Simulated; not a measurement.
**GeH2 (singlet): one geometry, many settings**

What do other methods and options give for GeH2 (singlet) at this geometry, and how long do they take?

Program: an electronic-structure code, Gaussian basis. Level of theory: the settings change from run to run. These are calculated values, not measurements.

15 further runs of the same task are left out: 1 for a mislabelled method, 5 that didn't finish, 9 set aside as unsound or not needed.

**1. The system**

The geometry is a PBE0/def2-TZVP stationary point (not a proven minimum). No spin-orbit coupling is included. The filled d shell of Ge may be among the frozen orbitals whatever the setting's name suggests; the logs give the count.

3 atoms, charge 0, spin multiplicity 1.

Atoms are counted from 1 here; the program's logs count them from 0.

Bond lengths: Ge1–H2 1.594 Å, Ge1–H3 1.594 Å. Angles: H2–Ge1–H3 90.6°.

**2. MP2 on UHF/6-31G***

Contents of in.yaml:

```yaml
crystal:
  periodic: [false, false, false]
  atoms:
    - {symbol: Ge, position_ang: [0.000000, -0.030265, 0.000000]}
    - {symbol: H, position_ang: [0.000000, 1.090584, -1.133489]}
    - {symbol: H, position_ang: [0.000000, 1.090579, 1.133493]}
basis:
  gaussian: {orbitals: "6-31G*", fitting: {mean_field: def2-universal-jkfit}}
magnetization: {spin_polarized: true, initial_magnetization: 0}
correlation: {method: mp2, electrons: all}
scf: {lower_state_search: full}
output: {forces: true}
```

Launch:

```
> dft run in.yaml --threads 1 --pin off --events-out ev --progress --plain --max-ram 2393MiB
```

What it wrote:

```text
Functional definition: HF
  name "HF"
  cite "Fock, Z. Phys. 61, 126 (1930) doi:10.1007/BF01340294"
  parent pbe
  exchange = exact_x
  correlation = 0
302 factors; integrals over basis functions are off by at most 9.8e-2 eV
mean field evaluation 1: about -56495.6287 eV, gradient 4.6e0 eV
mean field evaluation 2: about -56495.8530 eV, gradient 1.5e0 eV
mean field evaluation 4: about -56495.8759 eV, gradient 1.1e-1 eV
mean field evaluation 8: about -56495.8974 eV, gradient 3.6e-1 eV
mean field evaluation 16: about -56495.8762 eV, gradient 1.9e-6 eV
mean field evaluation 32: about -56495.8761 eV, gradient 6.8e-2 eV
mean field -56495.89963427 eV, -2076.1860172631 hartree, gradient 1.7e-6 eV, S^2 0.211307; 6 other end points of the search recorded, 0 dependent functions left out
reference -56495.89963427 eV, -2076.1860172631 hartree; 17, 17 occupied and 22, 22 virtual orbitals, 302 factors
second order -7.99999272 eV of doubles, -0.00000000 eV of singles
the calculation of the forces begins
Total energy: -56503.89962699 eV, -2076.4800115732 hartree
Atom 0 at     0.000000    -0.030265     0.000000 Å, force    -0.000000    -0.207904    -0.000000 eV/Å
Atom 1 at     0.000000     1.090584    -1.133489 Å, force     0.000000     0.103952     0.006295 eV/Å
Atom 2 at     0.000000     1.090579     1.133493 Å, force     0.000000     0.103952    -0.006294 eV/Å
Dipole moment:     0.000000     0.108388     0.000000 e Å
```

It took 0.66 s on 1 thread of Arm Neoverse V2, shared host.

From the report: ⟨S²⟩ of the determinant 0.211 (pure singlet: 0.00).

**3. CCSDT on RHF/cc-pVDZ**

Contents of in.yaml:

```yaml
crystal:
  periodic: [false, false, false]
  atoms:
    - {symbol: Ge, position_ang: [0.000000, -0.030265, 0.000000]}
    - {symbol: H, position_ang: [0.000000, 1.090584, -1.133489]}
    - {symbol: H, position_ang: [0.000000, 1.090579, 1.133493]}
basis:
  gaussian: {orbitals: cc-pVDZ}
magnetization: {spin_polarized: false}
correlation: {method: ccsdt, electrons: outside_noble_gas}
scf: {lower_state_search: full}
```

Launched as before.

What it wrote, cut to the lines that bear on the results:

```text
Functional definition: HF
  name "HF"
  cite "Fock, Z. Phys. 61, 126 (1930) doi:10.1007/BF01340294"
  parent pbe
[...]
716 factors; integrals over basis functions are off by at most 1.4e-7 eV
[...]
mean field -56502.90872986 eV, -2076.4435967752 hartree, gradient 2.0e-6 eV, S^2 0.000000; 0 other end points of the search recorded, 0 dependent functions left out; unrestricted orbitals would lower it
14 core orbitals not correlated: weight in the atoms' cores, before any rotation towards them, 0.999 or more for the frozen orbitals, at most 0.000 for the correlated occupied ones
reference -56502.90872986 eV, -2076.4435967752 hartree; 3, 3 occupied and 20, 20 virtual orbitals, 716 factors
second order -2.27785764 eV of doubles, -0.00000000 eV of singles
cycle   1  -2.77003097 eV  change   -4.9e-1 eV  update   6.4e-2
[...]
cycle  13  -3.06354721 eV  change    7.4e-7 eV  update   2.5e-7
Total energy: -56505.97227707 eV, -2076.5561800588 hartree
```

Run time: 0.69 s. Hardware: 1 thread of Arm Neoverse V2, shared host.

From the report: correlation -3.0635 eV; T1 0.013; largest double amplitude 0.10.

**4. MP2 on UHF/def2-SVPD**

Contents of in.yaml:

```yaml
crystal:
  periodic: [false, false, false]
  atoms:
    - {symbol: Ge, position_ang: [0.000000, -0.030265, 0.000000]}
    - {symbol: H, position_ang: [0.000000, 1.090584, -1.133489]}
    - {symbol: H, position_ang: [0.000000, 1.090579, 1.133493]}
basis:
  gaussian: {orbitals: def2-SVPD, fitting: {mean_field: def2-universal-jkfit}}
magnetization: {spin_polarized: true, initial_magnetization: 0}
correlation: {method: mp2, electrons: outside_noble_gas}
```

Same command.

What it wrote:

```text
Functional definition: HF
  name "HF"
  cite "Fock, Z. Phys. 61, 126 (1930) doi:10.1007/BF01340294"
  parent pbe
  exchange = exact_x
  correlation = 0
302 factors; integrals over basis functions are off by at most 4.2e-1 eV
mean field evaluation 1: about -56496.3177 eV, gradient 5.1e0 eV
mean field evaluation 2: about -56496.5862 eV, gradient 1.7e0 eV
mean field evaluation 4: about -56496.6155 eV, gradient 1.3e-1 eV
mean field evaluation 8: about -56496.6454 eV, gradient 3.4e-1 eV
mean field evaluation 16: about -56496.6159 eV, gradient 1.7e-3 eV
mean field -56496.65111684 eV, -2076.2136337384 hartree, gradient 2.1e-6 eV, S^2 0.255047; 4 other end points of the search recorded, 0 dependent functions left out
14 core orbitals not correlated: weight in the atoms' cores, before any rotation towards them, 1.000 or more for the frozen orbitals, at most 0.000 for the correlated occupied ones
reference -56496.65111684 eV, -2076.2136337384 hartree; 3, 3 occupied and 37, 37 virtual orbitals, 302 factors
second order -2.24302971 eV of doubles, -0.00000000 eV of singles
Total energy: -56498.89414655 eV, -2076.2960635597 hartree
```

Run time: 0.51 s. Hardware: 1 thread of Arm Neoverse V2, shared host.

From the report: ⟨S²⟩ of the determinant 0.255 (pure singlet: 0.00).

**5. HF/cc-pVDZ**

Contents of in.yaml:

```yaml
crystal:
  periodic: [false, false, false]
  atoms:
    - {symbol: Ge, position_ang: [0.000000, -0.030265, 0.000000]}
    - {symbol: H, position_ang: [0.000000, 1.090584, -1.133489]}
    - {symbol: H, position_ang: [0.000000, 1.090579, 1.133493]}
basis:
  gaussian: {orbitals: cc-pVDZ, fitting: {mean_field: def2-universal-jkfit}}
magnetization: {spin_polarized: true, initial_magnetization: 0}
hamiltonian: {xc: hf}
scf: {lower_state_search: off}
output: {orbitals: {seedname: orbitals}}
```

Launched as before.

What it wrote:

```text
Functional definition: HF
  name "HF"
  cite "Fock, Z. Phys. 61, 126 (1930) doi:10.1007/BF01340294"
  parent pbe
  exchange = exact_x
  correlation = 0
these checks for a lower state are left out or cut short: stability, starts, cluster_reference, orbital_swaps, neighbouring_geometries, increment
302 factors; integrals over basis functions are off by at most 4.3e-1 eV
mean field evaluation 1: about -56502.6345 eV, gradient 4.8e0 eV
mean field evaluation 2: about -56502.8843 eV, gradient 1.3e0 eV
mean field evaluation 4: about -56502.9081 eV, gradient 7.0e-2 eV
mean field -56502.90821174 eV, -2076.4435777347 hartree, gradient 5.2e-7 eV, S^2 0.000000; 0 other end points of the search recorded, 0 dependent functions left out
reference -56502.90821174 eV, -2076.4435777347 hartree; 17, 17 occupied and 20, 20 virtual orbitals, 302 factors
Total energy: -56502.90821174 eV, -2076.4435777347 hartree
Checks for a lower state left out: stability, starts, cluster_reference, orbital_swaps, neighbouring_geometries, increment
```

Wall time 0.12 s (1 thread of Arm Neoverse V2, shared host).

From the report: ⟨S²⟩ of the determinant 0.000 (pure singlet: 0.00).

**6. NEVPT4(SD)(2,3)/STO-3G**

Contents of in.yaml:

```yaml
crystal:
  periodic: [false, false, false]
  atoms:
    - {symbol: Ge, position_ang: [0.000000, -0.030265, 0.000000]}
    - {symbol: H, position_ang: [0.000000, 1.090584, -1.133489]}
    - {symbol: H, position_ang: [0.000000, 1.090579, 1.133493]}
basis:
  gaussian: {orbitals: STO-3G}
correlation: {method: fic_nevpt4_sd, electrons: valence, active_space: {window: {electrons: 2, orbitals: 3}}}
scf: {lower_state_search: off}
```

Same command.

What it wrote, cut to the lines that bear on the results:

```text
Functional definition: HF
  name "HF"
  cite "Fock, Z. Phys. 61, 126 (1930) doi:10.1007/BF01340294"
  parent pbe
[...]
201 factors; integrals over basis functions are off by at most 7.0e-6 eV
[...]
mean field -55860.10628010 eV, -2052.8210424536 hartree, gradient 3.4e-6 eV, S^2 0.000000; 0 other end points of the search recorded, 0 dependent functions left out
reference -55860.10628010 eV, -2052.8210424536 hartree; 17, 17 occupied and 3, 3 virtual orbitals, 201 factors
state -55860.54219864 eV, -2052.8370621645 hartree
state -55860.54219864 eV, -2052.8370621645 hartree; corrected -55861.47594127 eV, -2052.8713765734 hartree
Total energy: -55861.47594127 eV, -2052.8713765734 hartree
Checks for a lower state left out: stability, starts, cluster_reference, orbital_swaps, neighbouring_geometries, increment
```

Run time: 0.24 s. Hardware: 1 thread of Arm Neoverse V2, shared host.

From the report: 3 determinants; active occupations 1.94, 0.05, 0.01.

**7. CCSD on RHF/x2c-TZVPPall**

Contents of in.yaml:

```yaml
crystal:
  periodic: [false, false, false]
  atoms:
    - {symbol: Ge, position_ang: [0.000000, -0.030265, 0.000000]}
    - {symbol: H, position_ang: [0.000000, 1.090584, -1.133489]}
    - {symbol: H, position_ang: [0.000000, 1.090579, 1.133493]}
basis:
  gaussian: {orbitals: x2c-TZVPPall, fitting: {mean_field: def2-universal-jkfit}}
magnetization: {spin_polarized: false}
correlation: {method: ccsd, electrons: outside_noble_gas, diis_vectors: 1}
output: {forces: true}
```

Same command.

What it wrote, cut to the lines that bear on the results:

```text
Functional definition: HF
  name "HF"
  cite "Fock, Z. Phys. 61, 126 (1930) doi:10.1007/BF01340294"
  parent pbe
[...]
302 factors; integrals over basis functions are off by at most 1.2e0 eV
[...]
mean field -57095.28365017 eV, -2098.2129735704 hartree, gradient 1.0e-6 eV, S^2 0.000000; 0 other end points of the search recorded, 0 dependent functions left out; unrestricted orbitals would lower it
[...]
14 core orbitals not correlated: weight in the atoms' cores, before any rotation towards them, 1.000 or more for the frozen orbitals, at most 0.000 for the correlated occupied ones
reference -57095.28365017 eV, -2098.2129735704 hartree; 3, 3 occupied and 59, 59 virtual orbitals, 302 factors
second order -2.79164302 eV of doubles, -0.00000000 eV of singles
cycle   1  -3.26948490 eV  change   -4.8e-1 eV  update   5.9e-2
[...]
cycle  13  -3.48356698 eV  change   -8.6e-7 eV  update   2.4e-6
[...]
Total energy: -57098.76721715 eV, -2098.3409922957 hartree
Relativity: scalar
Atom 0 at     0.000000    -0.030265     0.000000 Å, force    -0.000000     0.029431     0.000000 eV/Å
Atom 1 at     0.000000     1.090584    -1.133489 Å, force     0.000000    -0.014716    -0.045603 eV/Å
Atom 2 at     0.000000     1.090579     1.133493 Å, force    -0.000000    -0.014716     0.045603 eV/Å
Dipole moment:     0.000000    -0.053972    -0.000000 e Å
```

Wall time 1.3 s (1 thread of Arm Neoverse V2, shared host).

From the report: correlation -3.4836 eV; T1 0.013; largest double amplitude 0.08.

**8. MP2 on RHF/def2-TZVP**

Contents of in.yaml:

```yaml
crystal:
  periodic: [false, false, false]
  atoms:
    - {symbol: Ge, position_ang: [0.000000, -0.030265, 0.000000]}
    - {symbol: H, position_ang: [0.000000, 1.090584, -1.133489]}
    - {symbol: H, position_ang: [0.000000, 1.090579, 1.133493]}
basis:
  gaussian: {orbitals: def2-TZVP}
magnetization: {spin_polarized: false}
correlation: {method: mp2, electrons: all}
scf: {lower_state_search: light}
output: {forces: true}
```

The command is unchanged.

What it wrote, cut to the lines that bear on the results:

```text
Functional definition: HF
  name "HF"
  cite "Fock, Z. Phys. 61, 126 (1930) doi:10.1007/BF01340294"
  parent pbe
[...]
423 factors; integrals over basis functions are off by at most 7.0e-4 eV
[...]
mean field -56503.78937336 eV, -2076.4759598268 hartree, gradient 6.1e-6 eV, S^2 0.000000; 0 other end points of the search recorded, 0 dependent functions left out; unrestricted orbitals would lower it
[...]
reference -56503.78937336 eV, -2076.4759598268 hartree; 17, 17 occupied and 43, 43 virtual orbitals, 423 factors
second order -10.35570192 eV of doubles, -0.00000000 eV of singles
[...]
Total energy: -56514.14507527 eV, -2076.8565248530 hartree
Atom 0 at     0.000000    -0.030265     0.000000 Å, force    -0.000000     0.371361     0.000001 eV/Å
Atom 1 at     0.000000     1.090584    -1.133489 Å, force     0.000000    -0.185681     0.135719 eV/Å
Atom 2 at     0.000000     1.090579     1.133493 Å, force     0.000000    -0.185680    -0.135720 eV/Å
Dipole moment:    -0.000000    -0.013619    -0.000000 e Å
```

Run time: 0.63 s. Hardware: 1 thread of Arm Neoverse V2, shared host.

**9. CCSD on RHF/6-31G***

in.yaml: that of step 8 with these lines changed.

```diff
@@ -7,6 +7,4 @@
 basis:
-  gaussian: {orbitals: def2-TZVP}
+  gaussian: {orbitals: "6-31G*"}
 magnetization: {spin_polarized: false}
-correlation: {method: mp2, electrons: all}
-scf: {lower_state_search: light}
-output: {forces: true}
+correlation: {method: ccsd, electrons: all}
```

The command is unchanged.

What it wrote, cut to the lines that bear on the results:

```text
Functional definition: HF
  name "HF"
  cite "Fock, Z. Phys. 61, 126 (1930) doi:10.1007/BF01340294"
  parent pbe
[...]
374 factors; integrals over basis functions are off by at most 4.4e-4 eV
[...]
mean field -56495.87809264 eV, -2076.1852256230 hartree, gradient 9.5e-7 eV, S^2 0.000000; 0 other end points of the search recorded, 0 dependent functions left out; unrestricted orbitals would lower it
reference -56495.87809264 eV, -2076.1852256230 hartree; 17, 17 occupied and 22, 22 virtual orbitals, 374 factors
second order -8.12222030 eV of doubles, -0.00000000 eV of singles
cycle   1  -7.65142243 eV  change    4.7e-1 eV  update   7.7e-2
[...]
cycle   9  -8.07607786 eV  change   -9.3e-6 eV  update   1.9e-5
Total energy: -56503.95417050 eV, -2076.4820160103 hartree
```

Run time: 0.48 s. Hardware: 1 thread of Arm Neoverse V2, shared host.

From the report: correlation -8.0761 eV; T1 0.008; largest double amplitude 0.08.

**10. CCSDT(Q)/B/cc-pVDZ**

in.yaml: that of step 9 with these lines changed.

```diff
@@ -7,4 +7,6 @@
 basis:
-  gaussian: {orbitals: "6-31G*"}
-magnetization: {spin_polarized: false}
-correlation: {method: ccsd, electrons: all}
+  gaussian: {orbitals: cc-pVDZ}
+magnetization: {spin_polarized: true, initial_magnetization: 0}
+hamiltonian: {xc: {name: B3LYP}}
+correlation: {method: ccsdt_q_b, electrons: outside_noble_gas}
+output: {forces: true}
```

Same command.

What it wrote, cut to the lines that bear on the results:

```text
Functional definition: B3LYP
  name "B3LYP"
  cite "Stephens, Devlin, Chabalowski & Frisch, J. Phys. Chem. 98, 11623 (1994) doi:10.1021/j100096a001"
  cite "Becke, Phys. Rev. A 38, 3098 (1988) doi:10.1103/PhysRevA.38.3098"
  cite "Lee, Yang & Parr, Phys. Rev. B 37, 785 (1988) doi:10.1103/PhysRevB.37.785"
  cite "Vosko, Wilk & Nusair, Can. J. Phys. 58, 1200 (1980) doi:10.1139/p80-159"
[...]
716 factors; integrals over basis functions are off by at most 1.4e-7 eV
[...]
mean field -56549.71702742 eV, -2078.1637699829 hartree, gradient 8.7e-6 eV, S^2 0.000000; 2 other end points of the search recorded, 0 dependent functions left out
14 core orbitals not correlated: weight in the atoms' cores, before any rotation towards them, 0.999 or more for the frozen orbitals, at most 0.000 for the correlated occupied ones
reference -56502.58198628 eV, -2076.4315891702 hartree; 3, 3 occupied and 20, 20 virtual orbitals, 716 factors
second order -2.37923652 eV of doubles, -0.12372264 eV of singles
cycle   1  -2.95433969 eV  change   -4.5e-1 eV  update   6.0e-2
[...]
cycle  13  -3.22241955 eV  change    7.2e-7 eV  update   2.5e-7
perturbative correction -0.00235128 eV, -0.0000864081 hartree
[...]
Total energy: -56505.80675711 eV, -2076.5500973125 hartree
Atom 0 at     0.000000    -0.030265     0.000000 Å, force     0.000000    -0.070351    -0.000000 eV/Å
Atom 1 at     0.000000     1.090584    -1.133489 Å, force    -0.000000     0.035176    -0.113139 eV/Å
Atom 2 at     0.000000     1.090579     1.133493 Å, force    -0.000000     0.035175     0.113139 eV/Å
Dipole moment:    -0.000000    -0.025976    -0.000000 e Å
```

Wall time 12 s (1 thread of Arm Neoverse V2, shared host).

From the report: ⟨S²⟩ of the determinant 0.000 (pure singlet: 0.00); correlation -3.2248 eV; T1 0.017; largest double amplitude 0.10. The orbitals are Kohn-Sham ones, so correlation energy and T1 don't compare with those on Hartree-Fock orbitals.

**11. The runs in one table**

Where basis and cores are those of an earlier FCI/cc-pVDZ run (-56505.9750 eV), and the state is the same kind, the miss against it is given.

| level | correlated | functions | energy (eV) | from FCI (meV) | time |
| --- | --- | --- | --- | --- | --- |
| MP2 on UHF/6-31G* | all | 39 | -56503.8996 |  | 0.66 s |
| CCSDT on RHF/cc-pVDZ | outside noble gas | 37 | -56505.9723 | 2.7 | 0.69 s |
| MP2 on UHF/def2-SVPD | outside noble gas | 54 | -56498.8941 |  | 0.51 s |
| HF/cc-pVDZ |  | 37 | -56502.9082 | 3066.8 | 0.12 s |
| NEVPT4(SD)(2,3)/STO-3G | valence | 20 | -55861.4759 |  | 0.24 s |
| CCSD on RHF/x2c-TZVPPall | outside noble gas | 76 | -57098.7672 |  | 1.3 s |
| MP2 on RHF/def2-TZVP | all | 60 | -56514.1451 |  | 0.63 s |
| CCSD on RHF/6-31G* | all | 39 | -56503.9542 |  | 0.48 s |
| CCSDT(Q)/B/cc-pVDZ (on B3LYP orbitals) | outside noble gas | 37 | -56505.8068 | 168.2 | 12 s |

**12. What came out**

| quantity | value |
| --- | --- |
| runs | 9 |
| quickest | HF/cc-pVDZ, 0.12 s |
| slowest | CCSDT(Q)/B/cc-pVDZ (on B3LYP orbitals), 12 s |

Total energies in different bases, with other cores or another treatment of relativity can't be set against each other. CCSDT(Q)/B/cc-pVDZ (on B3LYP orbitals) took 96 times as long as HF/cc-pVDZ; the jobs differ in more than the method. Among the correlated runs with a miss given, it spans +3 to +168 meV. Hartree-Fock, CASSCF and CASCI lack dynamic correlation by design. Cores frozen from Kohn-Sham orbitals shift the total energy.
